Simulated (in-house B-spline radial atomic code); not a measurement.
# Eu²⁴⁺: ionisation energy by several methods

Wanted: one ionisation energy, Eu²⁴⁺ to configuration [Kr] 4d2, up the ladder of functionals.

Program: in-house B-spline radial atomic code version 1. Level of theory: scalar-relativistic (X2C), several functionals, spin-polarised; spherical all-electron atom at the radial basis limit. These are calculated values, not measurements, unless marked.

## (1) The system

```
element       : europium (Z = 63)
charge        : +24
electrons     : 39
configuration : [Kr] 4d3
nucleus       : Fermi, rms radius 5.112 fm
```

Outer shells as boxes (Hund's rule):

[Kr] 4d3
```
[Kr] core
4d [↑ ][↑ ][↑ ][  ][  ]
```

Where spins are not typed, each open shell is filled with up spins first.

## (2) SCAN, a meta-GGA

Settings, as recorded:

```ini
Z = 63
electrons = 39.0
configuration = [Kr] 4d3
hamiltonian = x2c
method = scan,scan
spin_polarised = True
nucleus = fermi
rms_radius = 5.1115
mass_number = 153
atomic_mass = 152.921236789
speed_of_light = 137.035999084
```

Main fields of the result record, rounded:

```text
{
  "status": "converged",
  "scf [iteration, energy, orbital gradient]": [
    [1, -10586.8943584, 0.282],
    [2, -10586.9060459, 0.00183],
    [3, -10586.9060488, 0.000915],
    [4, -10586.9060495, 0.000454],
    [5, -10586.9060496, 3.12e-05],
    [6, -10586.9060496, 4.92e-06],
    [7, -10586.9060496, 6.1e-07]
  ],
  "energy [hartree]": {"total": -10586.9060496, "kinetic": 11539.7657978, "nuclear": -24893.7915234, "coulomb": 2985.52726975, "xc": -218.407593799},
  "orbitals [hartree, bohr; first row names the columns]": [
    ["name", "occ", "eps", "<r>", "<r^2>", "<1/r>", "r_max"],
    ["1s up", 1.0, -1802.9517, 0.021616, 0.00064628, 75.163, 0.01336],
    ["1s down", 1.0, -1802.9474, 0.021616, 0.00064628, 75.164, 0.01336],
    ["2s up", 1.0, -319.86202, 0.094374, 0.01058, 17.356, 0.080327],
    ["2s down", 1.0, -319.7796, 0.094369, 0.010579, 17.358, 0.080325],
    ["2p up", 3.0, -288.29866, 0.083446, 0.0085158, 15.37, 0.06471],
    ["2p down", 3.0, -288.22541, 0.083437, 0.0085143, 15.372, 0.064697],
    ["3s up", 1.0, -91.395467, 0.24726, 0.069967, 6.2767, 0.22783],
    ["3s down", 1.0, -91.35288, 0.24717, 0.069895, 6.2768, 0.22795],
    ["3p up", 3.0, -81.456234, 0.24538, 0.069838, 5.7192, 0.22312],
    ["3p down", 3.0, -81.403555, 0.24526, 0.069742, 5.72, 0.22324],
    ["3d up", 5.0, -68.11648, 0.22355, 0.058622, 5.3747, 0.18289],
    ["3d down", 5.0, -68.030178, 0.22349, 0.058563, 5.3744, 0.18303],
    ["4s up", 1.0, -37.109476, 0.52647, 0.31118, 2.7969, 0.50851],
    ["4s down", 1.0, -36.775268, 0.52692, 0.31181, 2.7948, 0.5081],
    ["4p up", 3.0, -33.520024, 0.54325, 0.33325, 2.5827, 0.52327],
    ["4p down", 3.0, -33.190868, 0.54381, 0.33403, 2.5799, 0.52296],
    ["4d up", 3.0, -28.516293, 0.55507, 0.35176, 2.3833, 0.52689]
  ],
  "sum_r [bohr^k]": {"-1": 406.1132, "1": 10.91398, "2": 4.898211},
  "radius_at_0.001 [bohr]": 1.394,
  "radius_enclosing [bohr]": {"0.5": 0.2164, "0.9": 0.6043, "0.99": 0.8896},
  "slater [hartree]": {
    "F0(4p up,4p up)": 1.6498,
    "F2(4p up,4p up)": 0.86644,
    "F0(4p up,4p down)": 1.6489,
    "F2(4p up,4p down)": 0.86581,
    "F0(4p up,4d up)": 1.631,
    "F2(4p up,4d up)": 0.84298,
    "G1(4p up,4d up)": 1.0578,
    "G3(4p up,4d up)": 0.6751,
    "F0(4p down,4p down)": 1.6481,
    "F2(4p down,4p down)": 0.86519,
    "F0(4p down,4d up)": 1.6302,
    "F2(4p down,4d up)": 0.84242,
    "F0(4d up,4d up)": 1.6162,
    "F2(4d up,4d up)": 0.82959,
    "F4(4d up,4d up)": 0.56453
  },
  "ionisation_energy [hartree]": 29.2398264
}
```

Run time: 0.43 s. Hardware: 1 thread, shared host.

The run also solves the next ion with the same method; the record keeps the difference, ionisation_energy. radius_at_0.001 is where the density falls to 0.001 electrons per bohr³. Meta-GGA runs start from a PBE run whose iterations are not counted.

Radial density 4πr²n(r) and radial functions P(r) = rR(r):

| r (bohr) | 4πr²n | 4p down | 4d up |
| --- | --- | --- | --- |
| 0.00169 | 12.60 | 0.0082 | 0.0000 |
| 0.00244 | 20.60 | 0.0149 | 0.0001 |
| 0.00354 | 32.59 | 0.0272 | 0.0003 |
| 0.00513 | 48.62 | 0.0495 | 0.0009 |
| 0.00744 | 66.75 | 0.0891 | 0.0026 |
| 0.0108 | 81.46 | 0.1569 | 0.0069 |
| 0.0156 | 85.24 | 0.2630 | 0.0181 |
| 0.0226 | 77.61 | 0.4130 | 0.0458 |
| 0.0328 | 74.72 | 0.5803 | 0.1103 |
| 0.0475 | 94.05 | 0.6675 | 0.2433 |
| 0.0689 | 110.9 | 0.5002 | 0.4758 |
| 0.0998 | 90.24 | -0.0553 | 0.7725 |
| 0.145 | 83.70 | -0.7733 | 0.9325 |
| 0.210 | 94.19 | -0.8718 | 0.5856 |
| 0.304 | 48.94 | 0.1729 | -0.4012 |
| 0.440 | 30.69 | 1.4291 | -1.3843 |
| 0.638 | 21.39 | 1.3967 | -1.3742 |
| 0.925 | 2.883 | 0.5039 | -0.5783 |
| 1.34 | 0.04443 | 0.0573 | -0.0859 |
| 1.94 | 4.109e-05 | 0.0014 | -0.0031 |

On the record's full grid the radial density has clear maxima near r = 0.016, 0.069, 0.21 bohr.

## (3) Hartree-Fock

The settings differ from step 2 so:

```diff
@@ -4,3 +4,3 @@
 hamiltonian = x2c
-method = scan,scan
+method = hf
 spin_polarised = True
```

Result record:

```text
{
  "status": "converged",
  "iterations": 9,
  "energy [hartree]": {"total": -10583.8398068, "kinetic": 11537.3152607, "nuclear": -24891.1595873, "coulomb": 2984.14044418, "exact_exchange": -214.135924381},
  "orbitals [hartree, bohr; first row names the columns]": [
    ["name", "occ", "eps", "<r>"],
    ["1s up", 1.0, -1819.2845, 0.021607],
    ["1s down", 1.0, -1819.2808, 0.021607],
    ["2s up", 1.0, -326.17692, 0.094319],
    ["2s down", 1.0, -326.01084, 0.094302],
    ["2p up", 3.0, -293.80057, 0.083467],
    ["2p down", 3.0, -293.63194, 0.08344],
    ["3s up", 1.0, -94.329853, 0.24672],
    ["3s down", 1.0, -94.254294, 0.2465],
    ["3p up", 3.0, -83.993811, 0.24477],
    ["3p down", 3.0, -83.905857, 0.24448],
    ["3d up", 5.0, -70.078074, 0.22325],
    ["3d down", 5.0, -69.894226, 0.22333],
    ["4s up", 1.0, -38.316134, 0.52681],
    ["4s down", 1.0, -37.812468, 0.52739],
    ["4p up", 3.0, -34.44501, 0.54392],
    ["4p down", 3.0, -33.844644, 0.5454],
    ["4d up", 3.0, -29.214177, 0.55641]
  ],
  "sum_r [bohr^k]": {"-1": 406.0652, "1": 10.91782, "2": 4.904466},
  "ionisation_energy [hartree]": 29.1801855
}
```

Run time: 0.31 s. Hardware: 1 thread, shared host.

## (4) r2SCAN, a meta-GGA

The settings differ from step 3 so:

```diff
@@ -4,3 +4,3 @@
 hamiltonian = x2c
-method = hf
+method = r2scan
 spin_polarised = True
```

Result record:

```text
{
  "status": "converged",
  "iterations": 7,
  "energy [hartree]": {"total": -10586.3143477, "kinetic": 11539.1192455, "nuclear": -24892.9928905, "coulomb": 2985.36510549, "xc": -217.805808169},
  "orbitals [hartree, bohr; first row names the columns]": [
    ["name", "occ", "eps", "<r>"],
    ["1s up", 1.0, -1802.9732, 0.021617],
    ["1s down", 1.0, -1802.9731, 0.021617],
    ["2s up", 1.0, -319.85096, 0.0944],
    ["2s down", 1.0, -319.72096, 0.094386],
    ["2p up", 3.0, -288.31189, 0.083457],
    ["2p down", 3.0, -288.21271, 0.083439],
    ["3s up", 1.0, -91.344993, 0.2473],
    ["3s down", 1.0, -91.314835, 0.24721],
    ["3p up", 3.0, -81.435274, 0.24537],
    ["3p down", 3.0, -81.391668, 0.24526],
    ["3d up", 5.0, -68.122243, 0.2235],
    ["3d down", 5.0, -68.028802, 0.2235],
    ["4s up", 1.0, -37.091195, 0.52657],
    ["4s down", 1.0, -36.759198, 0.52701],
    ["4p up", 3.0, -33.513415, 0.54333],
    ["4p down", 3.0, -33.183221, 0.5439],
    ["4d up", 3.0, -28.519444, 0.55519]
  ],
  "sum_r [bohr^k]": {"-1": 406.0999, "1": 10.91497, "2": 4.899312},
  "ionisation_energy [hartree]": 29.2418821
}
```

Wall time 0.39 s (1 thread, shared host).

## (5) BP86, a GGA

The settings differ from step 4 so:

```diff
@@ -4,3 +4,3 @@
 hamiltonian = x2c
-method = r2scan
+method = b88,p86
 spin_polarised = True
```

Result record:

```text
{
  "status": "converged",
  "iterations": 9,
  "energy [hartree]": {"total": -10587.4802331, "kinetic": 11541.2351862, "nuclear": -24895.7499548, "coulomb": 2986.01250258, "xc": -218.977967074},
  "orbitals [hartree, bohr; first row names the columns]": [
    ["name", "occ", "eps", "<r>"],
    ["1s up", 1.0, -1800.6468, 0.021612],
    ["1s down", 1.0, -1800.6458, 0.021612],
    ["2s up", 1.0, -318.69778, 0.094417],
    ["2s down", 1.0, -318.6116, 0.09441],
    ["2p up", 3.0, -287.42068, 0.083434],
    ["2p down", 3.0, -287.35266, 0.083423],
    ["3s up", 1.0, -90.809608, 0.2477],
    ["3s down", 1.0, -90.766726, 0.24759],
    ["3p up", 3.0, -81.033886, 0.24562],
    ["3p down", 3.0, -80.985918, 0.2455],
    ["3d up", 5.0, -67.887945, 0.2235],
    ["3d down", 5.0, -67.815508, 0.22345],
    ["4s up", 1.0, -36.881601, 0.52602],
    ["4s down", 1.0, -36.64076, 0.52619],
    ["4p up", 3.0, -33.372989, 0.54286],
    ["4p down", 3.0, -33.134551, 0.54326],
    ["4d up", 3.0, -28.495862, 0.5545]
  ],
  "sum_r [bohr^k]": {"-1": 406.1515, "1": 10.91009, "2": 4.893926},
  "ionisation_energy [hartree]": 29.2316404
}
```

Run time: 0.34 s. Hardware: 1 thread, shared host.

## (6) PBEsol, a GGA

The settings differ from step 5 so:

```diff
@@ -4,3 +4,3 @@
 hamiltonian = x2c
-method = b88,p86
+method = pbesol
 spin_polarised = True
```

Result record:

```text
{
  "status": "converged",
  "iterations": 9,
  "energy [hartree]": {"total": -10582.025173, "kinetic": 11533.8258624, "nuclear": -24887.7488841, "coulomb": 2985.35948373, "xc": -213.461635004},
  "orbitals [hartree, bohr; first row names the columns]": [
    ["name", "occ", "eps", "<r>"],
    ["1s up", 1.0, -1799.5425, 0.021621],
    ["1s down", 1.0, -1799.5408, 0.021621],
    ["2s up", 1.0, -318.53506, 0.094455],
    ["2s down", 1.0, -318.44857, 0.094447],
    ["2p up", 3.0, -287.31743, 0.083457],
    ["2p down", 3.0, -287.24847, 0.083446],
    ["3s up", 1.0, -90.757241, 0.24783],
    ["3s down", 1.0, -90.708907, 0.24772],
    ["3p up", 3.0, -81.000208, 0.24572],
    ["3p down", 3.0, -80.947116, 0.24559],
    ["3d up", 5.0, -67.871613, 0.22355],
    ["3d down", 5.0, -67.796199, 0.22348],
    ["4s up", 1.0, -36.859937, 0.52616],
    ["4s down", 1.0, -36.617326, 0.5263],
    ["4p up", 3.0, -33.357342, 0.54299],
    ["4p down", 3.0, -33.116899, 0.54335],
    ["4d up", 3.0, -28.488802, 0.55461]
  ],
  "sum_r [bohr^k]": {"-1": 406.0116, "1": 10.91278, "2": 4.896892},
  "ionisation_energy [hartree]": 29.2246531
}
```

Run time: 0.15 s. Hardware: 1 thread, shared host.

## (7) The ladder

| method | rung | total energy (hartree) | ΔSCF (eV) | −ε highest (eV) | ΔSCF less tabulated (eV) |
| --- | --- | --- | --- | --- | --- |
| BP86 | GGA | -10587.4802 | 795.43 | 775.41 (4d up) | +0.43 |
| PBEsol | GGA | -10582.0252 | 795.24 | 775.22 (4d up) | +0.24 |
| SCAN | meta-GGA | -10586.9060 | 795.66 | 775.97 (4d up) | +0.66 |
| r2SCAN | meta-GGA | -10586.3143 | 795.71 | 776.05 (4d up) | +0.71 |
| Hartree-Fock | Hartree-Fock | -10583.8398 | 794.03 | 794.96 (4d up) | -0.97 |

What this shows: Tables give 795 ± 4 eV (tabulated theoretical; NIST Atomic Spectra Database) for the ionisation energy. PBEsol misses by +0.24 eV, the least, and Hartree-Fock by -0.97 eV (0.12 %), the most. The table's own uncertainty is as large as these misses, so the order means little. Relativistic terms that these runs lack can be as large as the gaps between close methods, so the nearest may be so by luck. Spin-orbit coupling is left out. Open shells are averaged (over orientations, and over spins where the run is restricted), while tables refer to the lowest levels.

Members of this set that are not shown: 2 used exact exchange with fractional occupations of an open shell, which is unsound here.

Cost against accuracy (CPU time on one thread of a shared host; * marks runs that also wrote radial tables):

| method | CPU time | miss (eV) |
| --- | --- | --- |
| PBEsol | 0.15 s | +0.24 |
| Hartree-Fock | 0.31 s | -0.97 |
| BP86 | 0.34 s | +0.43 |
| r2SCAN | 0.38 s | +0.71 |
| SCAN* | 0.43 s | +0.66 |
